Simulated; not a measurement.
# C₃H₈Sn: single points with varied inputs

How do the results and run time of C₃H₈Sn respond when the settings are drawn wide?

The runs use an electronic-structure code, Gaussian basis; the settings change from run to run.

1 further run of the same task is left out (for a known fault of the program).

## Step 1: The geometry

An earlier PBE0-D4 in a triple-zeta def2 set relaxation fixed the geometry. Sn takes a core potential in def2 sets; no spin-orbit term is included.

12 atoms, charge 0, spin multiplicity 1.

Atoms are counted from 1 here; the program's logs count them from 0.

Bond lengths: C1–C2 1.328 Å, C1–H5 1.087 Å, C1–H6 1.088 Å, C2–Sn3 2.129 Å, C2–H7 1.088 Å, Sn3–C4 2.139 Å, Sn3–H8 1.713 Å, Sn3–H9 1.713 Å, C4–H10 1.090 Å, C4–H11 1.090 Å, C4–H12 1.090 Å. Angles: C2–C1–H5 122.3°, C2–C1–H6 122.0°, H5–C1–H6 115.6°, C1–C2–Sn3 122.4°, C1–C2–H7 118.5°, Sn3–C2–H7 119.0°, C2–Sn3–C4 108.1°, C2–Sn3–H8 109.8°, C2–Sn3–H9 109.8°, C4–Sn3–H8 110.5°, C4–Sn3–H9 110.5°, H8–Sn3–H9 108.0°, Sn3–C4–H10 110.1°, Sn3–C4–H11 110.1°, Sn3–C4–H12 110.0°, H10–C4–H11 109.1°, H10–C4–H12 108.8°, H11–C4–H12 108.8°.

## Step 2: wB97M-V/def2-SVP

Options: density fitting with def2-universal-jkfit, high accuracy.

in.yaml

```yaml
crystal:
  periodic: [false, false, false]
  atoms:
    - {symbol: C, position_ang: [-0.832730, 1.792078, -0.471195]}
    - {symbol: C, position_ang: [-0.594036, 1.286921, 0.733319]}
    - {symbol: Sn, position_ang: [0.302603, -0.623567, 1.013370]}
    - {symbol: C, position_ang: [0.682448, -1.469366, -0.914273]}
    - {symbol: H, position_ang: [-0.584322, 1.258359, -1.385094]}
    - {symbol: H, position_ang: [-1.290816, 2.769382, -0.606806]}
    - {symbol: H, position_ang: [-0.867995, 1.874638, 1.607022]}
    - {symbol: H, position_ang: [1.762520, -0.456490, 1.894351]}
    - {symbol: H, position_ang: [-0.748973, -1.631670, 1.915181]}
    - {symbol: H, position_ang: [1.356900, -0.825465, -1.479389]}
    - {symbol: H, position_ang: [-0.251735, -1.578432, -1.465864]}
    - {symbol: H, position_ang: [1.143135, -2.451388, -0.806322]}
basis:
  gaussian: {orbitals: def2-SVP, fitting: {mean_field: def2-universal-jkfit}}
hamiltonian: {xc: {name: wB97M-V}}
accuracy: high
```

Started as:

```bash
> dft run in.yaml --threads 4 --pin off --events-out ev --progress --plain --max-ram 10444MiB
```

The log of the run, shortened:

```text
Functional definition: wB97M-V
  name "wB97M-V"
  cite "Mardirossian & Head-Gordon, J. Chem. Phys. 144, 214110 (2016) doi:10.1063/1.4952647"
  cite "Becke, J. Chem. Phys. 107, 8554 (1997) doi:10.1063/1.475007"
  cite "Vydrov & Van Voorhis, J. Chem. Phys. 133, 244103 (2010) doi:10.1063/1.3521275"
  # Of w^i u^j: cxij and so on, Table III.
[...]
  gx(w, u) = 1 - cx + cx01*u + cx10*w
  gss(w, u) = css00 + css04*u^4 + css10*w + css20*w^2 + css43*w^4*u^3
  gos(w, u) = cos00 + cos10*w + (cos20 + cos21*u)*w^2 + (cos60 + cos61*u)*w^6
[...]
      + integral(e_c_pw_mod_opposite_spin*gos(b97_w_opposite, b97_u_opposite)) + vv10(b, c)
587 factors; integrals over basis functions are off by at most 3.4e-1 eV
587 factors; integrals over basis functions are off by at most 2.4e-8 eV
[...]
mean field -9065.49875119 eV, -333.1509342903 hartree, gradient 8.9e-8 eV, S^2 0.000000; 0 other end points of the search recorded, 0 dependent functions left out
reference -9065.49875662 eV, -333.1509344901 hartree; 24, 24 occupied and 84, 84 virtual orbitals, 587 factors
Total energy: -9065.49875662 eV, -333.1509344901 hartree
```

Wall time 9.5 s (4 threads of INTEL XEON PLATINUM 8581C at 2.10GHz, shared host); peak memory 0.61 GiB.

## Step 3: PBE/def2-mTZVPP

Set apart from the defaults: the search for lower states set to off.

Edit in.yaml of step 2 so:

```diff
@@ -16,4 +16,4 @@
 basis:
-  gaussian: {orbitals: def2-SVP, fitting: {mean_field: def2-universal-jkfit}}
-hamiltonian: {xc: {name: wB97M-V}}
-accuracy: high
+  gaussian: {orbitals: def2-mTZVPP}
+hamiltonian: {xc: {name: PBE}}
+scf: {lower_state_search: off}
```

Same command.

The log of the run, shortened:

```text
Functional definition: PBE
  name "PBE"
  cite "Perdew, Burke & Ernzerhof, Phys. Rev. Lett. 77, 3865 (1996) doi:10.1103/PhysRevLett.77.3865"
  parent pbe
[...]
1393 factors; their error is unknown
[...]
mean field -9067.78899290 eV, -333.2350991209 hartree, gradient 5.7e-6 eV, S^2 0.000000; 0 other end points of the search recorded, 0 dependent functions left out
reference -9067.78904829 eV, -333.2351011566 hartree; 24, 24 occupied and 109, 109 virtual orbitals, 1393 factors
Total energy: -9067.78904829 eV, -333.2351011566 hartree
Checks for a lower state left out: stability, starts, cluster_reference, orbital_swaps, neighbouring_geometries, increment
```

Wall time 0.55 s (4 threads of INTEL XEON PLATINUM 8581C at 2.10GHz, shared host).

## Step 4: r2SCAN50/def2-SVPD

This run has unrestricted orbitals.

Edit in.yaml of step 3 so:

```diff
@@ -16,4 +16,5 @@
 basis:
-  gaussian: {orbitals: def2-mTZVPP}
-hamiltonian: {xc: {name: PBE}}
-scf: {lower_state_search: off}
+  gaussian: {orbitals: def2-SVPD}
+magnetization: {spin_polarized: true, initial_magnetization: 0}
+hamiltonian: {xc: {name: r2SCAN50}}
+output: {forces: true}
```

Same command.

The log of the run, shortened:

```text
Functional definition: r2SCAN50
  name "r2SCAN50"
  cite "Bursch, Neugebauer, Ehlert & Grimme, J. Chem. Phys. 156, 134105 (2022) doi:10.1063/5.0086040"
  cite "Furness, Kaplan, Ning, Perdew & Sun, J. Phys. Chem. Lett. 11, 8208 (2020) doi:10.1021/acs.jpclett.0c02405"
  cite "Furness, Kaplan, Ning, Perdew & Sun, J. Phys. Chem. Lett. 11, 9248 (2020) doi:10.1021/acs.jpclett.0c03077"
  parent r2scan
[...]
1665 factors; integrals over basis functions are off by at most 1.3e-3 eV
[...]
mean field -9067.30549895 eV, -333.2173310459 hartree, gradient 6.2e-6 eV, S^2 0.000000; 1 other end points of the search recorded, 0 dependent functions left out
[...]
reference -9067.30550979 eV, -333.2173314442 hartree; 24, 24 occupied and 132, 132 virtual orbitals, 1665 factors
Total energy: -9067.30550979 eV, -333.2173314442 hartree
[...]
Atom 2 at     0.302603    -0.623567     1.013370 Å, force     0.019516    -0.043504     0.028803 eV/Å
Atom 3 at     0.682448    -1.469366    -0.914273 Å, force    -0.011684     0.028633     0.139733 eV/Å
Atom 4 at    -0.584322     1.258359    -1.385094 Å, force    -0.003145     0.007686     0.054609 eV/Å
Atom 5 at    -1.290816     2.769382    -0.606806 Å, force     0.025718    -0.055878     0.030589 eV/Å
Atom 6 at    -0.867995     1.874638     1.607022 Å, force    -0.000179     0.001339    -0.065757 eV/Å
Atom 7 at     1.762520    -0.456490     1.894351 Å, force    -0.122248    -0.011357    -0.074268 eV/Å
Atom 8 at    -0.748973    -1.631670     1.915181 Å, force     0.085931     0.085775    -0.075973 eV/Å
Atom 9 at     1.356900    -0.825465    -1.479389 Å, force    -0.022667    -0.025644    -0.003701 eV/Å
Atom 10 at    -0.251735    -1.578432    -1.465864 Å, force     0.034258     0.001002    -0.003942 eV/Å
Atom 11 at     1.143135    -2.451388    -0.806322 Å, force    -0.020299     0.042673    -0.032080 eV/Å
Dipole moment:    -0.016286     0.032624    -0.140452 e Å
```

Run time: 4.8 s. Hardware: 4 threads of INTEL XEON PLATINUM 8581C at 2.10GHz, shared host; peak memory 0.65 GiB.

Largest force 0.143 eV/Å, dipole 0.70 D, ⟨S²⟩ 0.000.

## Step 5: r2SCAN/def2-SVP

Options: charge -1, multiplicity 2, restricted open-shell orbitals, D3(BJ) with three-body dispersion.

Edit in.yaml of step 4 so:

```diff
@@ -16,5 +16,5 @@
 basis:
-  gaussian: {orbitals: def2-SVPD}
-magnetization: {spin_polarized: true, initial_magnetization: 0}
-hamiltonian: {xc: {name: r2SCAN50}}
-output: {forces: true}
+  gaussian: {orbitals: def2-SVP}
+total_charge: -1
+magnetization: {spin_polarized: false, initial_magnetization: 1}
+hamiltonian: {xc: {name: r2SCAN}, dispersion: d3bjatm}
```

Same command.

The log of the run, shortened:

```text
Functional definition: r2SCAN
  name "r2SCAN"
  cite "Furness, Kaplan, Ning, Perdew & Sun, J. Phys. Chem. Lett. 11, 8208 (2020) doi:10.1021/acs.jpclett.0c02405"
  cite "Furness, Kaplan, Ning, Perdew & Sun, J. Phys. Chem. Lett. 11, 9248 (2020) doi:10.1021/acs.jpclett.0c03077"
  parent r2scan
[...]
1229 factors; their error is unknown
[...]
mean field -9067.11585686 eV, -333.2103618278 hartree, gradient 5.6e-6 eV, S^2 0.750000; 9 other end points of the search recorded, 0 dependent functions left out
reference -9067.11587159 eV, -333.2103623692 hartree; 25, 24 occupied and 83, 84 virtual orbitals, 1229 factors
Total energy: -9067.18626171 eV, -333.2129491582 hartree
```

It took 9 s on 4 threads of INTEL XEON PLATINUM 8581C at 2.10GHz, shared host; peak memory 0.35 GiB.

## Step 6: wB97X/STO-3G

Options: charge -1, multiplicity 2, restricted open-shell orbitals, a grid of angular degree 23, relativity set to scalar, high accuracy, the search for lower states set to off.

Edit in.yaml of step 5 so:

```diff
@@ -16,5 +16,7 @@
 basis:
-  gaussian: {orbitals: def2-SVP}
+  gaussian: {orbitals: STO-3G, final_grid: {core_spheres: 8, valence_spheres: 7, degree: 23}}
 total_charge: -1
 magnetization: {spin_polarized: false, initial_magnetization: 1}
-hamiltonian: {xc: {name: r2SCAN}, dispersion: d3bjatm}
+hamiltonian: {xc: {name: wB97X}, pseudopotentials: {relativity: scalar}}
+accuracy: high
+scf: {lower_state_search: off}
```

Same command.

The log of the run, shortened:

```text
Functional definition: wB97X
  name "wB97X"
  cite "Chai & Head-Gordon, J. Chem. Phys. 128, 084106 (2008) doi:10.1063/1.2834918"
  cite "Becke, J. Chem. Phys. 107, 8554 (1997) doi:10.1063/1.475007"
[...]
  # The coefficients of nought are those of the uniform gas.
[...]
      + exact_x_lr(omega)
[...]
      + integral(e_c_pw_opposite_spin*poly(b97_u_opposite, 1, cos1, cos2, cos3, cos4))
[...]
1017 factors; integrals over basis functions are off by at most 4.9e-9 eV
277 factors; integrals over basis functions are off by at most 7.3e-10 eV
[...]
mean field -168363.86002451 eV, -6187.2577347776 hartree, gradient 1.9e-8 eV, S^2 0.750000; 0 other end points of the search recorded, 0 dependent functions left out
reference -168363.86002115 eV, -6187.2577346542 hartree; 39, 38 occupied and 11, 12 virtual orbitals, 1017 factors
Total energy: -168363.86002115 eV, -6187.2577346542 hartree
Relativity: scalar
Checks for a lower state left out: stability, starts, cluster_reference, orbital_swaps, neighbouring_geometries, increment
```

Run time: 0.75 s. Hardware: 4 threads of INTEL XEON PLATINUM 8581C at 2.10GHz, shared host.

## Step 7: r2SCANh/def2-SVP

This run has charge -1, multiplicity 2, atoms shaken by 0.15 Å, high accuracy.

in.yaml

```yaml
crystal:
  periodic: [false, false, false]
  atoms:
    - {symbol: C, position_ang: [-1.089496, 2.086468, -0.455046]}
    - {symbol: C, position_ang: [-0.620320, 0.990166, 0.313400]}
    - {symbol: Sn, position_ang: [0.257768, -0.788793, 1.138049]}
    - {symbol: C, position_ang: [0.750619, -1.419378, -0.859374]}
    - {symbol: H, position_ang: [-0.509018, 1.060271, -1.389090]}
    - {symbol: H, position_ang: [-1.489046, 2.819712, -0.692494]}
    - {symbol: H, position_ang: [-1.155996, 1.851545, 1.427964]}
    - {symbol: H, position_ang: [1.452244, -0.433397, 1.940439]}
    - {symbol: H, position_ang: [-0.514410, -1.706170, 1.800328]}
    - {symbol: H, position_ang: [1.267420, -0.884190, -1.460374]}
    - {symbol: H, position_ang: [-0.014799, -1.516705, -1.528606]}
    - {symbol: H, position_ang: [1.139989, -2.246560, -0.815554]}
basis:
  gaussian: {orbitals: def2-SVP}
total_charge: -1
magnetization: {spin_polarized: true, initial_magnetization: 1}
hamiltonian: {xc: {name: r2SCANh}}
accuracy: high
output: {forces: true}
```

The command is unchanged.

The log of the run, shortened:

```text
Functional definition: r2SCANh
  name "r2SCANh"
  cite "Bursch, Neugebauer, Ehlert & Grimme, J. Chem. Phys. 156, 134105 (2022) doi:10.1063/5.0086040"
  cite "Furness, Kaplan, Ning, Perdew & Sun, J. Phys. Chem. Lett. 11, 8208 (2020) doi:10.1021/acs.jpclett.0c02405"
  cite "Furness, Kaplan, Ning, Perdew & Sun, J. Phys. Chem. Lett. 11, 9248 (2020) doi:10.1021/acs.jpclett.0c03077"
  parent r2scan
[...]
2709 factors; integrals over basis functions are off by at most 9.6e-9 eV
[...]
mean field -9056.37548873 eV, -332.8156605791 hartree, gradient 8.6e-8 eV, S^2 0.760824; 8 other end points of the search recorded, 0 dependent functions left out
[...]
reference -9056.37549166 eV, -332.8156606868 hartree; 25, 24 occupied and 83, 84 virtual orbitals, 2709 factors
Total energy: -9056.37549166 eV, -332.8156606868 hartree
[...]
Atom 2 at     0.257768    -0.788793     1.138049 Å, force     0.745101     5.180386    -7.614236 eV/Å
Atom 3 at     0.750619    -1.419378    -0.859374 Å, force    -5.710922     4.596124     4.163141 eV/Å
Atom 4 at    -0.509018     1.060271    -1.389090 Å, force    -1.485570     3.210973    -0.854634 eV/Å
Atom 5 at    -1.489046     2.819712    -0.692494 Å, force    -7.657353    12.982408    -3.792006 eV/Å
Atom 6 at    -1.155996     1.851545     1.427964 Å, force     1.214954    -2.188956     0.269831 eV/Å
Atom 7 at     1.452244    -0.433397     1.940439 Å, force     4.045030     1.647458     2.809088 eV/Å
Atom 8 at    -0.514410    -1.706170     1.800328 Å, force    -5.469918    -6.960981     4.545686 eV/Å
Atom 9 at     1.267420    -0.884190    -1.460374 Å, force     4.845481     4.853465    -3.502688 eV/Å
Atom 10 at    -0.014799    -1.516705    -1.528606 Å, force    -3.584087    -0.571592    -1.428238 eV/Å
Atom 11 at     1.139989    -2.246560    -0.815554 Å, force     4.722293    -9.793046     0.591496 eV/Å
Dipole moment:     0.379891    -0.829253     0.237218 e Å
```

It took 27 s on 4 threads of INTEL XEON PLATINUM 8581C at 2.10GHz, shared host; peak memory 0.95 GiB.

Largest force 23.829 eV/Å, ⟨S²⟩ 0.761.

## Step 8: r2SCAN50/ANO-RCC-VTZP

This run has coordinates scaled by 1.05.

in.yaml

```yaml
crystal:
  periodic: [false, false, false]
  atoms:
    - {symbol: C, position_ang: [-0.874367, 1.881682, -0.494755]}
    - {symbol: C, position_ang: [-0.623738, 1.351267, 0.769985]}
    - {symbol: Sn, position_ang: [0.317733, -0.654745, 1.064039]}
    - {symbol: C, position_ang: [0.716571, -1.542834, -0.959987]}
    - {symbol: H, position_ang: [-0.613538, 1.321277, -1.454348]}
    - {symbol: H, position_ang: [-1.355356, 2.907851, -0.637146]}
    - {symbol: H, position_ang: [-0.911395, 1.968370, 1.687373]}
    - {symbol: H, position_ang: [1.850646, -0.479314, 1.989068]}
    - {symbol: H, position_ang: [-0.786422, -1.713254, 2.010940]}
    - {symbol: H, position_ang: [1.424745, -0.866738, -1.553358]}
    - {symbol: H, position_ang: [-0.264322, -1.657354, -1.539157]}
    - {symbol: H, position_ang: [1.200292, -2.573958, -0.846638]}
basis:
  gaussian: {orbitals: ANO-RCC-VTZP}
hamiltonian: {xc: {name: r2SCAN50}}
```

The command is unchanged.

The log of the run, shortened:

```text
Functional definition: r2SCAN50
  name "r2SCAN50"
  cite "Bursch, Neugebauer, Ehlert & Grimme, J. Chem. Phys. 156, 134105 (2022) doi:10.1063/5.0086040"
  cite "Furness, Kaplan, Ning, Perdew & Sun, J. Phys. Chem. Lett. 11, 8208 (2020) doi:10.1021/acs.jpclett.0c02405"
  cite "Furness, Kaplan, Ning, Perdew & Sun, J. Phys. Chem. Lett. 11, 9248 (2020) doi:10.1021/acs.jpclett.0c03077"
  parent r2scan
[...]
2115 factors; their error is unknown
[...]
mean field -171309.49335534 eV, -6295.5077630635 hartree, gradient 1.6e-5 eV, S^2 0.000000; 0 other end points of the search recorded, 0 dependent functions left out
reference -171309.49337236 eV, -6295.5077636893 hartree; 38, 38 occupied and 232, 232 virtual orbitals, 2115 factors
Total energy: -171309.49337236 eV, -6295.5077636893 hartree
Relativity: scalar
```

It took 7.5 s on 4 threads of INTEL XEON PLATINUM 8581C at 2.10GHz, shared host; peak memory 0.93 GiB.

## Step 9: r2SCANh/STO-3G

Set apart from the defaults: multiplicity 3, relativity set to scalar, high accuracy.

in.yaml

```yaml
crystal:
  periodic: [false, false, false]
  atoms:
    - {symbol: C, position_ang: [-0.832730, 1.792078, -0.471195]}
    - {symbol: C, position_ang: [-0.594036, 1.286921, 0.733319]}
    - {symbol: Sn, position_ang: [0.302603, -0.623567, 1.013370]}
    - {symbol: C, position_ang: [0.682448, -1.469366, -0.914273]}
    - {symbol: H, position_ang: [-0.584322, 1.258359, -1.385094]}
    - {symbol: H, position_ang: [-1.290816, 2.769382, -0.606806]}
    - {symbol: H, position_ang: [-0.867995, 1.874638, 1.607022]}
    - {symbol: H, position_ang: [1.762520, -0.456490, 1.894351]}
    - {symbol: H, position_ang: [-0.748973, -1.631670, 1.915181]}
    - {symbol: H, position_ang: [1.356900, -0.825465, -1.479389]}
    - {symbol: H, position_ang: [-0.251735, -1.578432, -1.465864]}
    - {symbol: H, position_ang: [1.143135, -2.451388, -0.806322]}
basis:
  gaussian: {orbitals: STO-3G}
magnetization: {spin_polarized: true, initial_magnetization: 2}
hamiltonian: {xc: {name: r2SCANh}, pseudopotentials: {relativity: scalar}}
accuracy: high
```

The command is unchanged.

The log of the run, shortened:

```text
Functional definition: r2SCANh
  name "r2SCANh"
  cite "Bursch, Neugebauer, Ehlert & Grimme, J. Chem. Phys. 156, 134105 (2022) doi:10.1063/5.0086040"
  cite "Furness, Kaplan, Ning, Perdew & Sun, J. Phys. Chem. Lett. 11, 8208 (2020) doi:10.1021/acs.jpclett.0c02405"
  cite "Furness, Kaplan, Ning, Perdew & Sun, J. Phys. Chem. Lett. 11, 9248 (2020) doi:10.1021/acs.jpclett.0c03077"
  parent r2scan
[...]
1015 factors; integrals over basis functions are off by at most 4.9e-9 eV
[...]
mean field -168366.10664139 eV, -6187.3402964251 hartree, gradient 3.5e-8 eV, S^2 2.012361; 0 other end points of the search recorded, 0 dependent functions left out
reference -168366.10664257 eV, -6187.3402964684 hartree; 39, 37 occupied and 11, 13 virtual orbitals, 1015 factors
Total energy: -168366.10664257 eV, -6187.3402964684 hartree
Relativity: scalar
```

It took 3.8 s on 4 threads of INTEL XEON PLATINUM 8581C at 2.10GHz, shared host; peak memory 0.51 GiB.

⟨S²⟩ 2.012.

## Step 10: The runs in one table

| level | charge | multiplicity | geometry | functions | energy (eV) | time |
| --- | --- | --- | --- | --- | --- | --- |
| wB97M-V/def2-SVP | 0 | 1 | relaxed | 108 | -9065.499 | 9.5 s |
| PBE/def2-mTZVPP | 0 | 1 | relaxed | 133 | -9067.789 | 0.55 s |
| r2SCAN50/def2-SVPD | 0 | 1 | relaxed | 156 | -9067.306 | 4.8 s |
| r2SCAN/def2-SVP | -1 | 2 | relaxed | 108 | -9067.186 | 9 s |
| wB97X/STO-3G | -1 | 2 | relaxed | 50 | -168363.860 | 0.75 s |
| r2SCANh/def2-SVP | -1 | 2 | shaken | 108 | -9056.375 | 27 s |
| r2SCAN50/ANO-RCC-VTZP | 0 | 1 | scaled | 270 | -171309.493 | 7.5 s |
| r2SCANh/STO-3G | 0 | 3 | relaxed | 50 | -168366.107 | 3.8 s |

## Step 11: What came out

| quantity | value |
| --- | --- |
| runs | 8 |
| quickest | PBE/def2-mTZVPP, 0.55 s |
| slowest | r2SCANh/def2-SVP, 27 s |
| spread of total energies, same state and geometry | 2.3 eV |

What this shows: r2SCANh/def2-SVP took 49 times as long as PBE/def2-mTZVPP. The jobs differ in tasks and options as well as level. The totals spread over 2 eV; they can't be compared across methods or bases. At the PBE0-D4/def2-TZVP geometry and in the same state, runs without warnings or point charges leave forces up to 0.14 eV/Å (r2SCAN50/def2-SVPD).

Hardware for the timed runs behind this: 4 threads of Intel Xeon Platinum 8581C. The machines were shared with other jobs. The program was a development build.
